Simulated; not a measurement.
# BaTiO3: substituted relatives, part 2 of 4

Aim: put other elements on the sites of BaTiO3 (Ti → Ru), relax each crystal within the symmetry of the start, and see how size, gap and stability follow.

DFT r2SCAN, scalar-relativistic, plane waves, PAW.

## (3) Relaxing cell and atoms

input.yaml

```yaml
crystal:
  lattice:
    - [3.98333387, 0.0, 0.0]
    - [0.0, 2.8625951084, 2.875339531]
    - [0.0, -2.8625951084, 2.875339531]
  atoms:
    - { symbol: Ba, position: [0.0, 0.00341385, 0.00341385] }
    - { symbol: Ti, position: [0.5, 0.51850382, 0.51850382] }
    - { symbol: O, position: [0.5, 0.97842567, 0.4913519] }
    - { symbol: O, position: [0.5, 0.4913519, 0.97842567] }
    - { symbol: O, position: [0.0, 0.48820476, 0.48820476] }
basis:
  ecutwfc: 500
kpoints:
  mp_grid: { grid: [6, 6, 6] }
hamiltonian:
  xc: r2scan
scf:
  occupations: { method: gaussian, width: 0.02 }
output:
  forces: true
  stress: true
  eigenvalues: true
relax:
  adjacent_minimum: "off"
  f_tol: 0.005
  max_steps: 80
  cell: { stress_tol: 0.05 }
```

Started as:

```sh
dft run input.yaml --threads 1 --pin off --max-ram 2560MiB --backend cpu --events-out ev --progress --plain --runs-dir out
```

The program printed:

```text
Warning: RAYON_NUM_THREADS=1 ignored (pool sized by the plan → 1); use --threads N
Engine: dft, x86_64-unknown-linux-gnu
Pseudopotentials: kind: paw
Pseudopotential: Ba, paw, valence charge 10, recommended cutoff 500 eV (meta_gga), Ba.paw
Pseudopotential: Ti, paw, valence charge 12, recommended cutoff 500 eV (meta_gga), Ti.paw
Pseudopotential: O, paw, valence charge 6, recommended cutoff 500 eV (meta_gga), O.paw
Functional definition: r2SCAN
  parameter k0 = 0.174
  parameter k1 = 0.065
  parameter a1 = 4.9479
  exchange = r2scan_x(k0 = k0, k1 = k1, a1 = a1)
  correlation = r2scan_c
Crystal: 5 atoms, lattice volume = 65.573 Å³
Basis set: ecut = 500 eV, 1695 PW (Γ), exchange–correlation on 120×120×120 points (64 copies of the dense FFT grid, shifted against one another)
Bands: 25, of which v1, the nominal top of the filled ones, is band 20 counted from 1 (19 counted from 0)
Symmetry: 4 space group operations
Space group: Amm2 (ITA 38), of the structure as read, at distance tolerance 4.0e-5 Å
k-points: 52 of 216 (time reversal used)
Non-local potential: Ba, projectors of the file, l = 0: 3, l = 1: 2, l = 2: 2, l = 3: 2
Non-local potential: Ti, projectors of the file, l = 0: 3, l = 1: 2, l = 2: 3, l = 3: 1
Non-local potential: O, projectors of the file, l = 0: 2, l = 1: 2, l = 2: 1
PAW form: soft (Blöchl's): semilocal exchange-correlation on the pseudo side does not see the compensation charge
PAW frozen core: Ba, regenerated for the run's functional (the file was generated under x = pbe(κ = 0.804, μ = 0.2195149727645171), c = pbe(β = 0.06672455060314922))
PAW frozen core: Ti, regenerated for the run's functional (the file was generated under x = pbe(κ = 0.804, μ = 0.2195149727645171), c = pbe(β = 0.06672455060314922))
PAW frozen core: O, regenerated for the run's functional (the file was generated under x = pbe(κ = 0.804, μ = 0.2195149727645171), c = pbe(β = 0.06672455060314922))
PAW one-centre angular grid: Ba, 302 points (default); XC on 160 Gauss nodes
PAW one-centre angular grid: Ti, 590 points (default); XC on 160 Gauss nodes
PAW one-centre angular grid: O, 302 points (default); XC on 160 Gauss nodes
Initial density: superposition of atomic densities (neutral atoms: chi_scale 0, normalization atom), corrected by the library's trained network
Initial wavefunctions: pseudopotential atomic-orbital guess
Functional: x = r2scan, c = r2scan; τ floored in thin density (d = 2e-4 eV/Å³)
SCF iter   1: F=—  HF=-10183.736849 eV  |F-HF|=—  |Δ(HF+E_count)|=         —  Δρ=2.10e-2  dr2=3.67e-1  dr2_τ=2.39e-1  ethr=1.77e-3  ⟨swp⟩=6.3  Hψ=6648  notcnv=0
preconditioner: auto → Resta (q_TF=auto, 2.513 Å⁻¹)  ε∞=4.9  [insulator: Δε(μ)=3.037 eV  Ē_g=13.062 eV  σ=0.020 eV  W_gap=1.00  n_scr=18 (ndim 8)  ℏωp=25.9 eV  f_vac=0.000  D(μ)=0.00/eV (n_scr^D=0)  ε∞_Penn≈4.9]
SCF iter   2: F=—  HF=-10183.838259 eV  |F-HF|=—  |Δ(HF+E_count)|=   1.01e-1  Δρ=1.12e-2  dr2=5.22e-2  dr2_τ=2.05e-2  ethr=9.16e-4  ⟨swp⟩=3.3  Hψ=2831  notcnv=0  defer=52
SCF iter   3: F=—  HF=-10183.831174 eV  |F-HF|=—  |Δ(HF+E_count)|=   7.08e-3  Δρ=3.58e-3  dr2=5.71e-3  dr2_τ=4.27e-4  ethr=1.31e-4  ⟨swp⟩=2.1  Hψ=1931  notcnv=0  defer=52
SCF iter   4: F=—  HF=-10183.830402 eV  |F-HF|=—  |Δ(HF+E_count)|=   7.73e-4  Δρ=1.50e-3  dr2=1.04e-3  dr2_τ=1.67e-4  ethr=1.43e-5  ⟨swp⟩=2.0  Hψ=2281  notcnv=0  defer=52
SCF iter   5: F=—  HF=-10183.830260 eV  |F-HF|=—  |Δ(HF+E_count)|=   1.42e-4  Δρ=3.46e-4  dr2=5.95e-5  dr2_τ=5.60e-6  ethr=2.60e-6  ⟨swp⟩=2.4  Hψ=1802  notcnv=0  defer=52
SCF iter   6: F=—  HF=-10183.830265 eV  |F-HF|=—  |Δ(HF+E_count)|=   4.70e-6  Δρ=1.70e-4  dr2=1.64e-5  dr2_τ=2.37e-6  ethr=1.49e-7  ⟨swp⟩=2.0  Hψ=2007  notcnv=0  defer=52
SCF iter   7: F=—  HF=-10183.830263 eV  |F-HF|=—  |Δ(HF+E_count)|=   2.18e-6  Δρ=5.42e-5  dr2=2.15e-6  dr2_τ=1.14e-7  ethr=4.09e-8  ⟨swp⟩=2.0  Hψ=1923  notcnv=0  defer=52
SCF iter   8: F=—  HF=-10183.830263 eV  |F-HF|=—  |Δ(HF+E_count)|=   7.84e-8  Δρ=1.87e-5  dr2=2.64e-7  dr2_τ=1.61e-8  ethr=5.37e-9  ⟨swp⟩=2.6  Hψ=1997  notcnv=0  defer=52
SCF iter   9: F=-10183.830263 eV  HF=-10183.830263 eV  |F-HF|=1.30e-8  |Δ(HF+E_count)|=   3.48e-8  Δρ=4.64e-6  dr2=1.56e-8  dr2_τ=2.61e-10  ethr=2.50e-10  ⟨swp⟩=9.3  Hψ=5593  notcnv=0
SCF 1 converged in 9 iterations: F = -10183.830263 eV  dr2 = 1.56e-8
relax step   1: F+E_penalty+E_count = -10183.83026261 eV  Δ(F+E_penalty+E_count) = +0.000e0 eV  max|allowed force component| = 1.879e-1 eV/Å  Δτ_max = 0.0000 Å  P = -1.815 GPa  Ω = 65.573 Å³  (9 SCF iters, dr2 threshold 1.00e-7 eV, accepted)
Crystal: 5 atoms, lattice volume = 64.773 Å³
Basis set: ecut = 500 eV, 1667 PW (Γ), exchange–correlation on 120×120×120 points (64 copies of the dense FFT grid, shifted against one another)
Initial density: handed on by an earlier stage of this run
Initial wavefunctions: those handed on with the density
iter 1 solved again at ethr=3.29e-6 eV; its pass at ethr=3.10e-3 eV (dr2=1.32e-3 eV) is discarded
SCF iter   1: F=—  HF=-10183.829186 eV  |F-HF|=—  |Δ(HF+E_count)|=         —  Δρ=1.40e-3  dr2=1.25e-3  dr2_τ=7.95e-3  ethr=3.29e-6  ⟨swp⟩=2.0  Hψ=6837  notcnv=0
preconditioner: auto → Resta (q_TF=auto, 2.518 Å⁻¹)  ε∞=5.2  [insulator: Δε(μ)=2.609 eV  Ē_g=12.763 eV  σ=0.020 eV  W_gap=1.00  n_scr=18 (ndim 8)  ℏωp=26.1 eV  f_vac=0.000  D(μ)=0.00/eV (n_scr^D=0)  ε∞_Penn≈5.2]
SCF iter   2: F=—  HF=-10183.834235 eV  |F-HF|=—  |Δ(HF+E_count)|=   5.05e-3  Δρ=5.98e-4  dr2=2.58e-4  dr2_τ=4.10e-5  ethr=3.13e-6  ⟨swp⟩=2.0  Hψ=2556  notcnv=0
SCF iter   3: F=—  HF=-10183.834217 eV  |F-HF|=—  |Δ(HF+E_count)|=   1.86e-5  Δρ=3.28e-4  dr2=9.21e-5  dr2_τ=5.05e-6  ethr=6.45e-7  ⟨swp⟩=2.9  Hψ=2408  notcnv=0
SCF iter   4: F=—  HF=-10183.834207 eV  |F-HF|=—  |Δ(HF+E_count)|=   9.52e-6  Δρ=1.10e-4  dr2=7.19e-6  dr2_τ=5.94e-7  ethr=2.30e-7  ⟨swp⟩=2.0  Hψ=1922  notcnv=0
SCF iter   5: F=—  HF=-10183.834208 eV  |F-HF|=—  |Δ(HF+E_count)|=   5.98e-7  Δρ=3.64e-5  dr2=7.56e-7  dr2_τ=9.72e-8  ethr=1.80e-8  ⟨swp⟩=2.0  Hψ=1896  notcnv=0
SCF iter   6: F=-10183.834208 eV  HF=-10183.834208 eV  |F-HF|=1.16e-7  |Δ(HF+E_count)|=   2.04e-8  Δρ=1.83e-5  dr2=1.73e-7  dr2_τ=2.68e-8  ethr=1.25e-9  ⟨swp⟩=5.2  Hψ=5394  notcnv=0
SCF 2 converged in 6 iterations: F = -10183.834208 eV  dr2 = 1.73e-7
relax step   2: F+E_penalty+E_count = -10183.83420786 eV  Δ(F+E_penalty+E_count) = -3.945e-3 eV  max|allowed force component| = 9.312e-2 eV/Å  Δτ_max = 0.0115 Å  P = +0.245 GPa  Ω = 64.773 Å³  energy of the carried Pulay correction = +3.269e-4 eV  (6 SCF iters, dr2 threshold 5.00e-7 eV, accepted)
Crystal: 5 atoms, lattice volume = 64.867 Å³
Basis set: ecut = 500 eV, 1675 PW (Γ), exchange–correlation on 120×120×120 points (64 copies of the dense FFT grid, shifted against one another)
iter 1 solved again at ethr=1.56e-6 eV; its pass at ethr=3.10e-3 eV (dr2=6.23e-4 eV) is discarded
SCF iter   1: F=—  HF=-10183.833459 eV  |F-HF|=—  |Δ(HF+E_count)|=         —  Δρ=7.33e-4  dr2=6.42e-4  dr2_τ=2.52e-3  ethr=1.56e-6  ⟨swp⟩=2.1  Hψ=6146  notcnv=0
preconditioner: auto → Resta (q_TF=auto, 2.517 Å⁻¹)  ε∞=5.2  [insulator: Δε(μ)=2.588 eV  Ē_g=12.739 eV  σ=0.020 eV  W_gap=1.00  n_scr=18 (ndim 8)  ℏωp=26.1 eV  f_vac=0.000  D(μ)=0.00/eV (n_scr^D=0)  ε∞_Penn≈5.2]
SCF iter   2: F=—  HF=-10183.834676 eV  |F-HF|=—  |Δ(HF+E_count)|=   1.22e-3  Δρ=4.13e-4  dr2=1.96e-4  dr2_τ=9.11e-6  ethr=1.56e-6  ⟨swp⟩=2.0  Hψ=2159  notcnv=0
SCF iter   3: F=—  HF=-10183.834643 eV  |F-HF|=—  |Δ(HF+E_count)|=   3.29e-5  Δρ=3.79e-4  dr2=1.07e-4  dr2_τ=1.23e-5  ethr=4.89e-7  ⟨swp⟩=2.0  Hψ=1916  notcnv=0
SCF iter   4: F=—  HF=-10183.834624 eV  |F-HF|=—  |Δ(HF+E_count)|=   1.89e-5  Δρ=7.00e-5  dr2=2.38e-6  dr2_τ=2.83e-7  ethr=2.68e-7  ⟨swp⟩=2.8  Hψ=2047  notcnv=0
SCF iter   5: F=-10183.834625 eV  HF=-10183.834625 eV  |F-HF|=8.54e-8  |Δ(HF+E_count)|=   1.30e-6  Δρ=2.27e-5  dr2=2.12e-7  dr2_τ=3.29e-8  ethr=1.25e-9  ⟨swp⟩=5.4  Hψ=5962  notcnv=0
SCF 3 converged in 5 iterations: F = -10183.834625 eV  dr2 = 2.12e-7
relax step   3: F+E_penalty+E_count = -10183.83462503 eV  Δ(F+E_penalty+E_count) = -4.172e-4 eV  max|allowed force component| = 5.044e-2 eV/Å  Δτ_max = 0.0112 Å  P = +0.034 GPa  Ω = 64.867 Å³  energy of the carried Pulay correction = +2.885e-4 eV  (5 SCF iters, dr2 threshold 5.00e-7 eV, accepted)
[... 10 lines left out ...]
relax step   4: F+E_penalty+E_count = -10183.83486863 eV  Δ(F+E_penalty+E_count) = -2.436e-4 eV  max|allowed force component| = 7.953e-2 eV/Å  Δτ_max = 0.0033 Å  P = -0.064 GPa  Ω = 64.946 Å³  energy of the carried Pulay correction = +2.559e-4 eV  (5 SCF iters, dr2 threshold 1.59e-7 eV, accepted)
[... 9 lines left out ...]
relax step   5: F+E_penalty+E_count = -10183.83506627 eV  Δ(F+E_penalty+E_count) = -1.976e-4 eV  max|allowed force component| = 5.756e-2 eV/Å  Δτ_max = 0.0024 Å  P = -0.099 GPa  Ω = 64.993 Å³  energy of the carried Pulay correction = +2.368e-4 eV  (5 SCF iters, dr2 threshold 3.95e-7 eV, accepted)
[... 10 lines left out ...]
relax step   6: F+E_penalty+E_count = -10183.83538132 eV  Δ(F+E_penalty+E_count) = -3.151e-4 eV  max|allowed force component| = 5.264e-3 eV/Å  Δτ_max = 0.0058 Å  P = -0.025 GPa  Ω = 65.082 Å³  energy of the carried Pulay correction = +2.002e-4 eV  (6 SCF iters, dr2 threshold 2.07e-7 eV, accepted)
[... 10 lines left out ...]
relax step   7: F+E_penalty+E_count = -10183.83544202 eV  Δ(F+E_penalty+E_count) = -6.070e-5 eV  max|allowed force component| = 1.023e-2 eV/Å  Δτ_max = 0.0020 Å  P = +0.023 GPa  Ω = 65.106 Å³  energy of the carried Pulay correction = +1.904e-4 eV  (6 SCF iters, dr2 threshold 9.43e-8 eV, accepted)
[... 10 lines left out ...]
relax step   8: F+E_penalty+E_count = -10183.83545265 eV  Δ(F+E_penalty+E_count) = -1.063e-5 eV  max|allowed force component| = 8.938e-4 eV/Å  Δτ_max = 0.0006 Å  P = -0.010 GPa  Ω = 65.116 Å³  energy of the carried Pulay correction = +1.861e-4 eV  (6 SCF iters, dr2 threshold 1.41e-8 eV, accepted)
Initial wavefunctions: pseudopotential atomic-orbital guess (no wavefunctions were taken with the density)
iter 1 solved again at ethr=2.94e-8 eV; its pass at ethr=3.10e-3 eV (dr2=1.18e-5 eV) is discarded
SCF iter   1: F=—  HF=-10183.835257 eV  |F-HF|=—  |Δ(HF+E_count)|=         —  Δρ=2.02e-5  dr2=2.83e-8  dr2_τ=1.35e-7  ethr=2.94e-8  ⟨swp⟩=3.0  Hψ=10570  notcnv=0
preconditioner: auto → Resta (q_TF=auto, 2.515 Å⁻¹)  ε∞=5.2  [insulator: Δε(μ)=2.658 eV  Ē_g=12.776 eV  σ=0.020 eV  W_gap=1.00  n_scr=18 (ndim 8)  ℏωp=26.0 eV  f_vac=0.000  D(μ)=0.00/eV (n_scr^D=0)  ε∞_Penn≈5.2]
SCF iter   2: F=—  HF=-10183.835260 eV  |F-HF|=—  |Δ(HF+E_count)|=   3.22e-6  Δρ=1.05e-5  dr2=7.66e-9  dr2_τ=9.35e-9  ethr=7.07e-11  ⟨swp⟩=2.2  Hψ=1900  notcnv=0
SCF iter   3: F=—  HF=-10183.835260 eV  |F-HF|=—  |Δ(HF+E_count)|=   1.57e-8  Δρ=2.52e-6  dr2=3.05e-9  dr2_τ=5.46e-10  ethr=1.92e-11  ⟨swp⟩=2.0  Hψ=2068  notcnv=0
SCF iter   4: F=—  HF=-10183.835260 eV  |F-HF|=—  |Δ(HF+E_count)|=  2.11e-10  Δρ=4.71e-7  dr2=1.24e-10  dr2_τ=2.54e-11  ethr=7.64e-12  ⟨swp⟩=2.1  Hψ=1982  notcnv=0
SCF iter   5: F=-10183.835260 eV  HF=-10183.835260 eV  |F-HF|=5.46e-12  |Δ(HF+E_count)|=  3.64e-12  Δρ=1.71e-7  dr2=2.38e-11  dr2_τ=1.60e-12  ethr=1.00e-12  ⟨swp⟩=4.5  Hψ=4707  notcnv=0
SCF 9 converged in 5 iterations: F = -10183.835260 eV  dr2 = 2.38e-11
relax step   9: F+E_penalty+E_count = -10183.83525975 eV  Δ(F+E_penalty+E_count) = +1.929e-4 eV  max|allowed force component| = 8.366e-4 eV/Å  Δτ_max = 0.0000 Å  P = -0.007 GPa  Ω = 65.116 Å³  stress off target by 9.92e-3 GPa  SCF on the basis re-selected at this cell (its energy is not comparable with the rows above)  (5 SCF iters)
basis re-selected at this cell: Δ(F+E_penalty+E_count) = +1.929e-4 eV, ΔP = +0.003 GPa vs the last step (what re-selecting the basis moved, of the pressure what is left beyond the Pulay correction that the steps carried, after the strain that the cell walked since its last selection, with what the two solves' SCF thresholds leave and, on support functions, any second-order correction that the steps lacked; it is no measure of the basis error at this ecutwfc). This SCF's stress stands 9.92e-3 GPa from its target on what of the cell is left free (relax.cell.stress_tol is 5.00e-2 GPa) and its largest allowed force component is 8.37e-4 eV/Å (relax.f_tol is 5.00e-3 eV/Å): within both
SCF converged after 5 iterations
Free energy (F): -10183.835260 eV
Harris-Foulkes:  -10183.835260 eV  (|F-HF|=5.46e-12)
Internal energy: -10183.835260 eV  (E = F + TS)
E sigma→0 (E₀):  -10183.835260 eV
Fermi energy:    11.105903 eV
--- Per-component energies (eV) ---
  E_band       = -181.660603
  E_kinetic    = 974.139347
  E_local      = -2138.977398  (includes V_loc(G=0)·N_el)
  E_nonlocal   = 199.821601
  E_hartree    = 836.077632
  E_xc         = -475.252699
  E_vxc        = -604.273429  (∫ρ·V_xc dr)
  E_paw        = -6785.287822  (= ΣΔE_a)
  E_vpaw       = -321.388824  (= ΣTr[D̂ρ^β])
  E_aug_tail   = 0.003147  (compensation charges beyond the density's cutoff)
  E_vtau       = 36.859716  (kinetic-family band-sum trace: ∫τ·v_τ [+ j·A + Jᵃ·Aᵃ] dr)
  E_ewald      = -2794.080203
  E_core_change = -0.278864  (= ΣΔE_core)
  E_smearing   = -0.000000  (= −TS)
  E_closure    = -0.000000  (closes the sum)
  Σ components = -10183.835260   (vs F -10183.835260, Δ=0.00e0)
--- Forces (eV/Å), atoms counted from 1 ---
  atom   1  Ba     0.00000000    -0.00000000    -0.00036694
  atom   2  Ti    -0.00000000    -0.00000000     0.00042296
  atom   3  O     -0.00000000    -0.00083662    -0.00001342
  atom   4  O     -0.00000000     0.00083662    -0.00001342
  atom   5  O     -0.00000000    -0.00000000    -0.00007130
  max |Σ_I F_I| component: 4.21e-5 eV/Å
--- Stress (GPa, compression-positive) ---
       -0.008815       0.000000       0.000000
        0.000000      -0.009919      -0.000000
        0.000000      -0.000000      -0.000771
  P = ⅓ Tr σ = -0.0065 GPa (-0.065 kbar)
--- Band table (eV; the first three rows and the last of 52) ---
  k-point 0: bands = ["-48.7924", "-24.0091", "-24.0057", "-23.9325", "-15.6140", "-8.0054", "-7.4155", "-7.3489", "-0.3975", "-0.3975", "-0.3524", "7.4529", "7.4669", "7.5168", "8.3022", "8.3775", "8.6002", "9.2387", "9.2623", "9.3380", "12.4352", "12.6646", "12.7324", "14.5366", "14.5992"]
  k-point 1: bands = ["-48.7922", "-24.0200", "-24.0067", "-23.9320", "-15.5857", "-8.0225", "-7.3958", "-7.3388", "-0.3628", "-0.3149", "-0.2980", "7.0177", "7.3932", "7.4469", "8.0513", "8.1907", "8.4528", "8.8895", "9.1215", "9.2589", "12.5421", "12.9419", "12.9596", "14.5497", "15.1883"]
  k-point 2: bands = ["-48.7918", "-24.0443", "-24.0059", "-23.9311", "-15.5279", "-8.1316", "-7.3470", "-7.2392", "-0.2904", "-0.2373", "-0.1009", "6.1992", "7.1885", "7.2279", "7.7206", "7.9624", "8.1392", "8.3181", "8.9100", "9.0725", "12.6096", "13.5717", "13.5834", "14.5399", "16.0111"]
  k-point 51: bands = ["-48.7898", "-24.0523", "-24.0485", "-23.9905", "-15.3498", "-7.2275", "-7.2110", "-7.0738", "-1.1321", "-1.0296", "-1.0165", "5.3929", "6.0263", "6.0431", "7.3335", "7.3798", "7.4119", "9.5621", "9.7527", "9.7766", "14.4247", "14.4679", "14.5991", "16.8803", "17.0887"]
--- Relaxed structure (8 steps of the walk, 8 accepted, 1 SCFs on fresh bases) ---
  F+E_penalty+E_count = -10183.83525975 eV   max|allowed force component| = 8.366e-4 eV/Å   (the final SCF, on the basis selected at the relaxed cell)
  cell:  # Å, volume = 65.1164 Å³
    - [3.9633923943853073, 3.4817996268319593e-19, 1.194127481362135e-18]
    - [1.1121890242742376e-18, 2.858087597807202, 2.8742062291618486]
    - [6.117548198876438e-19, -2.858087597807202, 2.8742062291618486]
  atoms:
    - { symbol: Ba, position: [-1.284621161007573e-19, 0.00501680900557966, 0.00501680900557966] }
    - { symbol: Ti, position: [0.49999999999999994, 0.5205717646996196, 0.5205717646996196] }
    - { symbol: O, position: [0.49999999999999994, 0.9767360602425358, 0.4906303818400982] }
    - { symbol: O, position: [0.49999999999999994, 0.4906303818400982, 0.9767360602425358] }
    - { symbol: O, position: [1.009592029205195e-19, 0.4869449842121666, 0.4869449842121666] }
```

Run time: 2.6 min. Hardware: 1 thread of Intel Xeon Platinum 8259CL at 2.50GHz (Skylake/Cascade Lake), shared host; peak memory 0.56 GiB.

The steps of the relaxation:

```csv
step,energy from step 1 (eV/cell),largest force component (eV/Å),pressure (GPa),volume (Å³)
1,0.0000,0.1879,-1.81,65.57
2,-0.0039,0.0931,0.24,64.77
3,-0.0044,0.0504,0.03,64.87
4,-0.0046,0.0795,-0.06,64.95
5,-0.0048,0.0576,-0.10,64.99
6,-0.0051,0.0053,-0.03,65.08
7,-0.0052,0.0102,0.02,65.11
8,-0.0052,0.0009,-0.01,65.12
9,-0.0050,0.0008,-0.01,65.12
```

Step 1 is the start. Step 9 repeats the geometry before it on a plane-wave basis chosen anew for that cell, so its energy need not be comparable with the rows above.

Lengths and angles in the start's conventional setting:

|  | before | after | change |
| --- | --- | --- | --- |
| a (Å) | 3.983 | 3.963 | -0.5 % |
| b (Å) | 5.725 | 5.716 | -0.2 % |
| c (Å) | 5.751 | 5.748 | 0.0 % |
| volume (Å³/atom) | 13.11 | 13.02 | -0.7 % |
| shortest distance (Å) | 1.869 | 1.852 | -0.9 % |
| space group (0.01 Å) | Amm2 | Amm2 | same |

The run keeps the 4 symmetry operations of the start, so it could not have lowered the symmetry.

## (4) Band edges over the zone

input.yaml

```yaml
crystal:
  lattice:
    - [3.9633923944, 0.0, 0.0]
    - [0.0, 2.8580875978, 2.8742062292]
    - [0.0, -2.8580875978, 2.8742062292]
  atoms:
    - { symbol: Ba, position: [0.0, 0.005016809, 0.005016809] }
    - { symbol: Ti, position: [0.5, 0.5205717647, 0.5205717647] }
    - { symbol: O, position: [0.5, 0.9767360602, 0.4906303818] }
    - { symbol: O, position: [0.5, 0.4906303818, 0.9767360602] }
    - { symbol: O, position: [0.0, 0.4869449842, 0.4869449842] }
basis:
  ecutwfc: 500
kpoints:
  mp_grid: { grid: [6, 6, 6] }
  band_path: { path: [VBM, CBM], npoints: 2 }
hamiltonian:
  xc: r2scan
scf:
  occupations: { method: gaussian, width: 0.02 }
output:
  forces: true
  stress: true
  eigenvalues: true
checkpoint:
  read: start.run
  write: ck
  compress: false
  write_wavefunctions: false
  write_every: 100000
```

Started as:

```sh
dft run input.yaml --threads 1 --pin off --max-ram 2560MiB --backend cpu --events-out ev --progress --plain --runs-dir out
```

The program printed (excerpt; [...] marks lines left out):

```text
[...]
SCF converged after 2 iterations
Free energy (F): -10183.835260 eV
[...]
E sigma→0 (E₀):  -10183.835260 eV
Fermi energy:    11.105902 eV
[...]
--- Forces (eV/Å), atoms counted from 1 ---
  atom   1  Ba     0.00000000     0.00000000    -0.00036595
  atom   2  Ti     0.00000000     0.00000000     0.00042035
  atom   3  O      0.00000000    -0.00083606    -0.00001250
  atom   4  O      0.00000000     0.00083606    -0.00001250
  atom   5  O      0.00000000     0.00000000    -0.00007077
[...]
--- Stress (GPa, compression-positive) ---
       -0.008827       0.000000       0.000000
        0.000000      -0.009932       0.000000
        0.000000       0.000000      -0.000784
  P = ⅓ Tr σ = -0.0065 GPa (-0.065 kbar)
--- Band table (eV; the first three rows and the last of 52) ---
[... band rows left out ...]
[...]
```

Run time: 41 s. Hardware: 1 thread of Intel Xeon Platinum 8259CL at 2.50GHz (Skylake/Cascade Lake), shared host; peak memory 0.53 GiB.

start.run is the saved state of the run that this one goes on from.

bands.tsv puts the valence top at k = (0.500, 0.500, 0.500) and the conduction bottom at (0.000, 0.000, 0.000) (fractions of the reciprocal vectors), 2.659 eV apart.

## (5) Swap Ti → Ru

BaRuO3 starts from the relaxed positions of BaTiO3, with all lengths scaled by 0.984, a guess from tabulated radii. Atoms that may carry a moment start with parallel spins.

## (6) A first look at the start (BaRuO3)

input.yaml

```yaml
crystal:
  lattice:
    - [3.8996678221, 0.0, 0.0]
    - [0.0, 2.8121344365, 2.8279939079]
    - [0.0, -2.8121344365, 2.8279939079]
  atoms:
    - { symbol: Ba, position: [0.0, 0.005016809, 0.005016809] }
    - { symbol: Ru, position: [0.5, 0.5205717647, 0.5205717647], spin: 1.0 }
    - { symbol: O, position: [0.5, 0.9767360602, 0.4906303818] }
    - { symbol: O, position: [0.5, 0.4906303818, 0.9767360602] }
    - { symbol: O, position: [0.0, 0.4869449842, 0.4869449842] }
basis:
  ecutwfc: 500
kpoints:
  mp_grid: { grid: [6, 4, 4] }
hamiltonian:
  xc: r2scan
scf:
  occupations: { method: gaussian, width: 0.1 }
  lower_state_search: "off"
output:
  forces: true
  stress: true
  eigenvalues: true
  populations: true
magnetization:
  spin_polarized: true
```

Started as:

```sh
dft run input.yaml --threads 1 --pin off --max-ram 2560MiB --backend cpu --events-out ev --progress --plain --runs-dir out
```

The program printed (excerpt; [...] marks lines left out):

```text
[...]
this state was not tested for a lower state beside it, because the mixer in use, unlike msr1, does not test its closes by its own steps (another_mixer; see scf.mixing.algorithm and scf.lower_state_search)
SCF converged after 15 iterations
Magnetization: 1.9802 μB (22.9901 up, 21.0099 down)
Absolute magnetization: 2.0294 μB (∫|ρ↑−ρ↓|, with the PAW one-centre terms)
[...]
        0.000000      18.329672       0.000000
        0.000000       0.000000      15.966191
  P = ⅓ Tr σ = 15.7197 GPa (157.197 kbar)
--- Band table (eV; the first three rows and the last of 56) ---
[... band rows left out ...]
[...]
--- Löwdin populations: 5 sites ---
  site symbol       q [e]    m [muB]
     0     Ba      8.2100     0.0149
     1     Ru     14.7368     1.2658
     2      O      6.8841     0.2242
     3      O      6.8841     0.2242
     4      O      6.8823     0.2256
  spilling = 0.009154 (of n_electrons = 44.000000)
```

It took 39 s on 1 thread of Intel Xeon Platinum 8259CL at 2.50GHz (Skylake/Cascade Lake), shared host; peak memory 0.54 GiB.

By site:

```tsv
atom	moment in the atom's sphere (μB)	Löwdin electrons
Ba1	0.01	8.21
Ru2	0.96	14.74
O3	0.17	6.88
O4	0.17	6.88
O5	0.18	6.88
```

The Löwdin counts miss 0.40 of the 44 electrons, which the atomic orbitals do not span, so they are no charges.

Read-out: pressure 15.7 GPa, largest force 4.03 eV/Å, gap on this mesh none (metal). Stress or forces are large, so a loose relaxation on a coarse mesh comes first.

(Continued in part 3 of 4.)
